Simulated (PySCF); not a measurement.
# CsI: bond curves at several levels of theory

What are the lowest state that PBE0 finds, the bond length, vibrational wavenumber and bond energy of CsI, and how much do these hang on the method?

The runs use PySCF 2.14.0; Cs def2-SVP with ECP46, I def2-SVP with ECP28, scalar-relativistic core potentials.

## 1. Set-up

The job is set up so:

- atoms: Cs, I
- charge: 0
- basis: Cs def2-SVP with ECP46, I def2-SVP with ECP28
- Hamiltonian: scalar-relativistic core potentials
- basis functions: 50
- electrons treated: 34
- masses in u: 132.9054, 126.9045
- levels: PBE0, PBE, r²SCAN, PBEsol, B2PLYP, M06-L, LC-ωPBE, HF, MP2, SCS-MP2, CCSD, CCSD(T)
- grid: 80 radial by 434 angular points
- occupations: held fixed by the projection of orbital angular momentum
- dissociation limit: Cs + I, each in its ground configuration
- starting distance in angstrom: 3.515
- values of 2S to try: 0, 2

Started as:

```sh
> OMP_NUM_THREADS=1 python dia.py task.json out
```

The runs that follow: PBE0 along the bond; Other states along the same grid; PBE (GGA); r²SCAN; PBEsol (GGA); B2PLYP (double hybrid); M06-L (meta-GGA); LC-ωPBE (range-separated hybrid); RHF; MP2 and coupled cluster.

Q: Predict the outcome of this session. Wanted: for each run, Re; ωe; De; μ.

As calculated:

Lowest PBE0 solution found, without spin–orbit coupling: ¹Σ⁺ (singlet), closed shell. State 2 has its PBE0 minimum 3.49 eV higher. The other levels ran on the lowest alone.

| level | Re (Å) | ωe (cm⁻¹) | De (eV) | μ (D) |
| --- | --- | --- | --- | --- |
| RHF | 3.487 | 110.7 | 2.76 | -13.22 |
| RHF-MP2 | 3.430 | 117.6 | 3.29 | n/a |
| RHF-SCS-MP2 | 3.441 | 116.4 | 3.24 | n/a |
| RHF-CCSD | 3.437 | 117.1 | 3.14 | n/a |
| RHF-CCSD(T) | 3.433 | 117.5 | 3.16 | n/a |
| PBE | 3.386 | 116.5 | 3.46 | -11.23 |
| PBEsol | 3.350 | 120.6 | 3.61 | -11.08 |
| r²SCAN | 3.403 | 116.6 | 3.62 | -12.08 |
| M06-L | 3.429 | 115.1 | 3.89 | -12.17 |
| PBE0 | 3.383 | 118.1 | 3.51 | -11.84 |
| LC-ωPBE | 3.389 | 118.7 | 3.60 | -12.53 |
| B2PLYP | 3.416 | 116.7 | 3.37 | -12.30 |
| measured | 3.315192 | 119.178 | n/a | n/a |

De is counted to Cs + I in their ground configurations. A positive dipole means Cs(−)I(+).

Measured values: Huber and Herzberg, Constants of Diatomic Molecules, 1979.

Differences from the measured constants:

| level | Re (mÅ) | ωe (%) |
| --- | --- | --- |
| RHF | +172 | -7.1 |
| RHF-MP2 | +115 | -1.4 |
| RHF-SCS-MP2 | +125 | -2.3 |
| RHF-CCSD | +122 | -1.8 |
| RHF-CCSD(T) | +118 | -1.4 |
| PBE | +70 | -2.2 |
| PBEsol | +35 | +1.2 |
| r²SCAN | +88 | -2.2 |
| M06-L | +114 | -3.4 |
| PBE0 | +68 | -0.9 |
| LC-ωPBE | +74 | -0.4 |
| B2PLYP | +101 | -2.1 |

What this shows: Judged by the measured constants: best bond length PBEsol (+35 mÅ), worst RHF (+172 mÅ); best wavenumber LC-ωPBE (-0.4 %), worst RHF (-7.1 %). In a basis this small the correlated methods are far from their limit, so the ranking is that of method and basis together. Among the levels with a De in the table, it runs from 2.76 eV (RHF) to 3.89 eV (M06-L).

Correlated steps freeze 4 core orbitals. Spin–orbit coupling is left out, which matters for elements this heavy, above all for dissociation energies. B2PLYP dipoles, levels and charges come from its SCF part alone.

**Sources of the measured values.**

From Huber and Herzberg, Constants of Diatomic Molecules, 1979, for the gas: bond length Re 3.31519 Å; harmonic wavenumber ωe 119.178 cm⁻¹.
